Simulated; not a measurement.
# InSe: a line through an energy map, part 2 of 2

How does the energy of InSe (C2/m, No. 12; 8 atoms in the cell) vary with amplitude of mode 4 (11 cm⁻¹), at amplitude of mode 5 (14 cm⁻¹) = −0.407 Å?

DFT PBE, scalar-relativistic, plane waves, PAW.

## Step 5: Grid point (−0.28 Å, −0.407 Å)

File input.yaml:

```yaml
crystal:
  lattice:
    - [0.0, -4.12475815, 0.0]
    - [-5.7418854069, -2.062379075, 0.1306417556]
    - [-2.4171919175, -2.062379075, -10.7900958884]
  atoms:
    - { symbol: In, position: [0.9504036294, 0.7246179784, 0.5103402986] }
    - { symbol: In, position: [0.8253982788, 0.2770816102, 0.9363562964] }
    - { symbol: In, position: [0.0495963706, 0.7753820216, -0.0103402986] }
    - { symbol: In, position: [0.1746017212, 0.2229183898, 0.5636437036] }
    - { symbol: Se, position: [0.6061800168, 0.5407039855, 0.1157376206] }
    - { symbol: Se, position: [0.7264785054, -0.0108148132, 0.6890561626] }
    - { symbol: Se, position: [0.3938199832, 0.9592960145, 0.3842623794] }
    - { symbol: Se, position: [0.2735214946, 0.5108148132, 0.8109438374] }
basis:
  ecutwfc: 420
kpoints:
  mp_grid: { grid: [8, 8, 8] }
hamiltonian:
  xc: pbe
  pseudopotentials: { kind: paw, paw: { folder: soft_1 } }
scf:
  occupations: { method: gaussian, width: 0.05 }
output:
  forces: true
  stress: true
  eigenvalues: true
```

Launch:

```
> dft run input.yaml --threads 4 --pin off --max-ram 8192MiB --backend cpu --events-out ev --progress --plain --runs-dir out
```

The log of the run (excerpt; [...] marks lines left out):

```text
Warning: RAYON_NUM_THREADS=4 ignored (pool sized by the plan → 4); use --threads N
[...]
Pseudopotentials: kind: paw
Pseudopotential: In, paw, valence charge 13, recommended cutoff 420 eV (normal), <dir>
Pseudopotential: Se, paw, valence charge 16, recommended cutoff 420 eV (normal), <dir>
Functional definition: PBE
[...]
Crystal: 8 atoms, lattice volume = 256.854 Å³
Basis set: ecut = 420 eV, 5015 PW (Γ), exchange–correlation on 60×90×160 points (8 copies of the dense FFT grid, shifted against one another)
Bands: 70, of which v1, the nominal top of the filled ones, is band 58 counted from 1 (57 counted from 0)
Symmetry: 2 space group operations
Space group: P-1 (ITA 2), of the structure as read, at distance tolerance 6.4e-5 Å
k-points: 260 of 512
[...]
SCF iter   1: F=—  HF=-44273.901791 eV  |F-HF|=—  |Δ(HF+E_count)|=         —  Δρ=3.84e-2  dr2=7.48e0  ethr=3.10e-3  ⟨swp⟩=6.2  Hψ=70538  notcnv=0  defer=25
[...]
SCF iter  10: F=-44271.782226 eV  HF=-44271.782226 eV  |F-HF|=3.81e-8  |Δ(HF+E_count)|=   4.60e-7  Δρ=1.96e-6  dr2=1.46e-8  ethr=8.62e-11  ⟨swp⟩=10.8  Hψ=80171  notcnv=0
[...]
SCF converged after 10 iterations
Free energy (F): -44271.782226 eV
[...]
E sigma→0 (E₀):  -44271.782226 eV
Fermi energy:    6.356967 eV
[...]
--- Forces (eV/Å), atoms counted from 1 ---
  atom   1  In     0.05274138     0.04641996     0.11747563
  atom   2  In     0.05962000     0.01063375    -0.12893690
  atom   3  In    -0.05274138    -0.04641996    -0.11747563
  atom   4  In    -0.05962000    -0.01063375     0.12893690
  atom   5  Se     0.00278013    -0.00549115     0.01026238
  atom   6  Se    -0.19704674     0.26070700     0.18579689
  atom   7  Se    -0.00278013     0.00549115    -0.01026238
  atom   8  Se     0.19704674    -0.26070700    -0.18579689
[...]
--- Stress (GPa, compression-positive) ---
        0.809472      -0.508405      -0.213795
       -0.508405       0.505708       0.387460
       -0.213795       0.387460       0.679232
  P = ⅓ Tr σ = 0.6648 GPa (6.648 kbar)
--- Band table (eV; the first three rows and the last of 260) ---
[...]
```

Run time: 33 s. Hardware: 4 threads of Intel Xeon 6975P-C (Granite Rapids), shared host; peak memory 2.8 GiB.

That is 0.155 eV from the zero.

## Step 6: Point (−0.14 Å, −0.407 Å)

File input.yaml:

```yaml
crystal:
  lattice:
    - [0.0, -4.12475815, 0.0]
    - [-5.7418854069, -2.062379075, 0.1306417556]
    - [-2.4171919175, -2.062379075, -10.7900958884]
  atoms:
    - { symbol: In, position: [0.9164622454, 0.7246179784, 0.5103402986] }
    - { symbol: In, position: [0.8593396628, 0.2770816102, 0.9363562964] }
    - { symbol: In, position: [0.0835377546, 0.7753820216, -0.0103402986] }
    - { symbol: In, position: [0.1406603372, 0.2229183898, 0.5636437036] }
    - { symbol: Se, position: [0.6389796068, 0.5407039855, 0.1157376206] }
    - { symbol: Se, position: [0.6936789154, -0.0108148132, 0.6890561626] }
    - { symbol: Se, position: [0.3610203932, 0.9592960145, 0.3842623794] }
    - { symbol: Se, position: [0.3063210846, 0.5108148132, 0.8109438374] }
basis:
  ecutwfc: 420
kpoints:
  mp_grid: { grid: [8, 8, 8] }
hamiltonian:
  xc: pbe
  pseudopotentials: { kind: paw, paw: { folder: soft_1 } }
scf:
  occupations: { method: gaussian, width: 0.05 }
output:
  forces: true
  stress: true
  eigenvalues: true
```

Launch:

```
> dft run input.yaml --threads 4 --pin off --max-ram 8192MiB --backend cpu --events-out ev --progress --plain --runs-dir out
```

The log of the run (excerpt; [...] marks lines left out):

```text
Warning: RAYON_NUM_THREADS=4 ignored (pool sized by the plan → 4); use --threads N
[...]
Pseudopotentials: kind: paw
Pseudopotential: In, paw, valence charge 13, recommended cutoff 420 eV (normal), <dir>
Pseudopotential: Se, paw, valence charge 16, recommended cutoff 420 eV (normal), <dir>
Functional definition: PBE
[...]
Crystal: 8 atoms, lattice volume = 256.854 Å³
Basis set: ecut = 420 eV, 5015 PW (Γ), exchange–correlation on 60×90×160 points (8 copies of the dense FFT grid, shifted against one another)
Bands: 70, of which v1, the nominal top of the filled ones, is band 58 counted from 1 (57 counted from 0)
Symmetry: 2 space group operations
Space group: P-1 (ITA 2), of the structure as read, at distance tolerance 6.4e-5 Å
k-points: 260 of 512
[...]
SCF iter   1: F=—  HF=-44273.961829 eV  |F-HF|=—  |Δ(HF+E_count)|=         —  Δρ=3.84e-2  dr2=7.49e0  ethr=3.10e-3  ⟨swp⟩=6.2  Hψ=70622  notcnv=0  defer=36
[...]
SCF iter  10: F=-44271.844230 eV  HF=-44271.844229 eV  |F-HF|=3.42e-8  |Δ(HF+E_count)|=   4.27e-7  Δρ=1.85e-6  dr2=1.28e-8  ethr=8.62e-11  ⟨swp⟩=10.8  Hψ=80546  notcnv=0
[...]
SCF converged after 10 iterations
Free energy (F): -44271.844230 eV
[...]
E sigma→0 (E₀):  -44271.844230 eV
Fermi energy:    6.317540 eV
[...]
--- Forces (eV/Å), atoms counted from 1 ---
  atom   1  In     0.04055259     0.02253860     0.06805961
  atom   2  In     0.03629800     0.00680218    -0.11288439
  atom   3  In    -0.04055259    -0.02253860    -0.06805961
  atom   4  In    -0.03629800    -0.00680218     0.11288439
  atom   5  Se     0.00296630    -0.00344399     0.01161513
  atom   6  Se    -0.08892288     0.13390063     0.11375127
  atom   7  Se    -0.00296630     0.00344399    -0.01161513
  atom   8  Se     0.08892288    -0.13390063    -0.11375127
[...]
--- Stress (GPa, compression-positive) ---
        0.615972      -0.265931      -0.074574
       -0.265931       0.434174       0.195695
       -0.074574       0.195695       0.411040
  P = ⅓ Tr σ = 0.4871 GPa (4.871 kbar)
--- Band table (eV; the first three rows and the last of 260) ---
[...]
```

It took 34 s on 4 threads of Intel Xeon 6975P-C (Granite Rapids), shared host; peak memory 2.8 GiB.

That is 0.093 eV from the zero.

## Step 7: Point (0.00 Å, −0.407 Å)

File input.yaml:

```yaml
crystal:
  lattice:
    - [0.0, -4.12475815, 0.0]
    - [-5.7418854069, -2.062379075, 0.1306417556]
    - [-2.4171919175, -2.062379075, -10.7900958884]
  atoms:
    - { symbol: In, position: [0.8825208615, 0.7246179784, 0.5103402986] }
    - { symbol: In, position: [0.8932810467, 0.2770816102, 0.9363562964] }
    - { symbol: In, position: [0.1174791385, 0.7753820216, -0.0103402986] }
    - { symbol: In, position: [0.1067189533, 0.2229183898, 0.5636437036] }
    - { symbol: Se, position: [0.6717791969, 0.5407039855, 0.1157376206] }
    - { symbol: Se, position: [0.6608793253, -0.0108148132, 0.6890561626] }
    - { symbol: Se, position: [0.3282208031, 0.9592960145, 0.3842623794] }
    - { symbol: Se, position: [0.3391206747, 0.5108148132, 0.8109438374] }
basis:
  ecutwfc: 420
kpoints:
  mp_grid: { grid: [8, 8, 8] }
hamiltonian:
  xc: pbe
  pseudopotentials: { kind: paw, paw: { folder: soft_1 } }
scf:
  occupations: { method: gaussian, width: 0.05 }
output:
  forces: true
  stress: true
  eigenvalues: true
```

Launch:

```
> dft run input.yaml --threads 4 --pin off --max-ram 8192MiB --backend cpu --events-out ev --progress --plain --runs-dir out
```

The log of the run (excerpt; [...] marks lines left out):

```text
Warning: RAYON_NUM_THREADS=4 ignored (pool sized by the plan → 4); use --threads N
[...]
Pseudopotentials: kind: paw
Pseudopotential: In, paw, valence charge 13, recommended cutoff 420 eV (normal), <dir>
Pseudopotential: Se, paw, valence charge 16, recommended cutoff 420 eV (normal), <dir>
Functional definition: PBE
[...]
Crystal: 8 atoms, lattice volume = 256.854 Å³
Basis set: ecut = 420 eV, 5015 PW (Γ), exchange–correlation on 60×90×160 points (8 copies of the dense FFT grid, shifted against one another)
Bands: 70, of which v1, the nominal top of the filled ones, is band 58 counted from 1 (57 counted from 0)
Symmetry: 4 space group operations
Space group: C2/m (ITA 12), of the structure as read, at distance tolerance 6.4e-5 Å
k-points: 150 of 512
[...]
SCF iter   1: F=—  HF=-44273.981932 eV  |F-HF|=—  |Δ(HF+E_count)|=         —  Δρ=3.84e-2  dr2=7.50e0  ethr=3.10e-3  ⟨swp⟩=6.2  Hψ=40893  notcnv=0  defer=25
[...]
SCF iter  10: F=-44271.865036 eV  HF=-44271.865036 eV  |F-HF|=3.38e-8  |Δ(HF+E_count)|=   4.15e-7  Δρ=1.86e-6  dr2=1.26e-8  ethr=8.62e-11  ⟨swp⟩=10.9  Hψ=46638  notcnv=0
[...]
SCF converged after 10 iterations
Free energy (F): -44271.865036 eV
[...]
E sigma→0 (E₀):  -44271.865036 eV
Fermi energy:    6.301049 eV
[...]
--- Forces (eV/Å), atoms counted from 1 ---
  atom   1  In     0.03624137     0.00000000     0.05115701
  atom   2  In     0.02806288    -0.00000000    -0.10761337
  atom   3  In    -0.03624137    -0.00000000    -0.05115701
  atom   4  In    -0.02806288     0.00000000     0.10761337
  atom   5  Se     0.00299393     0.00000000     0.01214643
  atom   6  Se    -0.05201638     0.00000000     0.08985462
  atom   7  Se    -0.00299393    -0.00000000    -0.01214643
  atom   8  Se     0.05201638    -0.00000000    -0.08985462
[...]
--- Stress (GPa, compression-positive) ---
        0.551096      -0.000000      -0.026447
       -0.000000       0.406054       0.000000
       -0.026447       0.000000       0.320476
  P = ⅓ Tr σ = 0.4259 GPa (4.259 kbar)
--- Band table (eV; the first three rows and the last of 150) ---
[...]
```

It took 20 s on 4 threads of Intel Xeon 6975P-C (Granite Rapids), shared host; peak memory 1.9 GiB.

On the map this point reads 0.072 eV.

## Step 8: The line in numbers

The summary covers parts 1 to 2.

| amplitude of mode 4 (11 cm⁻¹), largest displacement (Å) | step | energy (eV) | slope (eV per Å) | pressure (GPa) | band gap on the k-mesh (eV) | largest force on an atom (eV/Å) |
| --- | --- | --- | --- | --- | --- | --- |
| −0.70 | 3 | 0.528 | −0.99 | 1.63 | 0.85 | 1.10 |
| −0.56 | – | 0.386 | −1.00 | 1.28 | 0.94 | 0.85 |
| −0.42 | 4 | 0.255 | −0.84 | 0.94 | 1.04 | 0.60 |
| −0.28 | 5 | 0.155 | −0.59 | 0.67 | 1.12 | 0.38 |
| −0.14 | 6 | 0.093 | −0.30 | 0.49 | 1.11 | 0.20 |
| 0.00 | 7 | 0.072 | 0.00 | 0.43 | 1.11 | 0.11 |
| 0.14 | – | 0.093 | 0.30 | 0.49 | 1.11 | 0.20 |
| 0.28 | – | 0.155 | 0.59 | 0.67 | 1.12 | 0.38 |
| 0.42 | – | 0.255 | 0.84 | 0.94 | 1.04 | 0.60 |
| 0.56 | – | 0.386 | 1.00 | 1.28 | 0.94 | 0.85 |
| 0.70 | – | 0.528 | 0.99 | 1.63 | 0.85 | 1.10 |

Energies count from the relaxed high-symmetry cell. Rows without a step come from runs not printed here or follow by symmetry. Slopes come from the forces (and the stress, where the cell changes), not from differences of energies.

In words: The lowest point computed on the line is at 0.00 Å, 0.072 eV from the zero. A fit to energies and slopes at the lowest point and its two neighbours puts the minimum at 0.000 Å, with a curvature of about 2.1 eV per Å². The highest point computed, at −0.70 Å, lies 0.456 eV above the lowest. This is one cut through a surface in two coordinates; the map's lowest point lies off it. A rigid map gives upper bounds: relaxing the other coordinates can only lower a point.

The gaps are Kohn-Sham values of a semilocal functional, not quasiparticle or optical gaps. Such gaps usually fall short of the measured ones. Spin-orbit coupling is left out, though the cell holds In; it can move the gap. The cell is layered and no dispersion term is used, so the spacing and stiffness across the layers are uncertain.
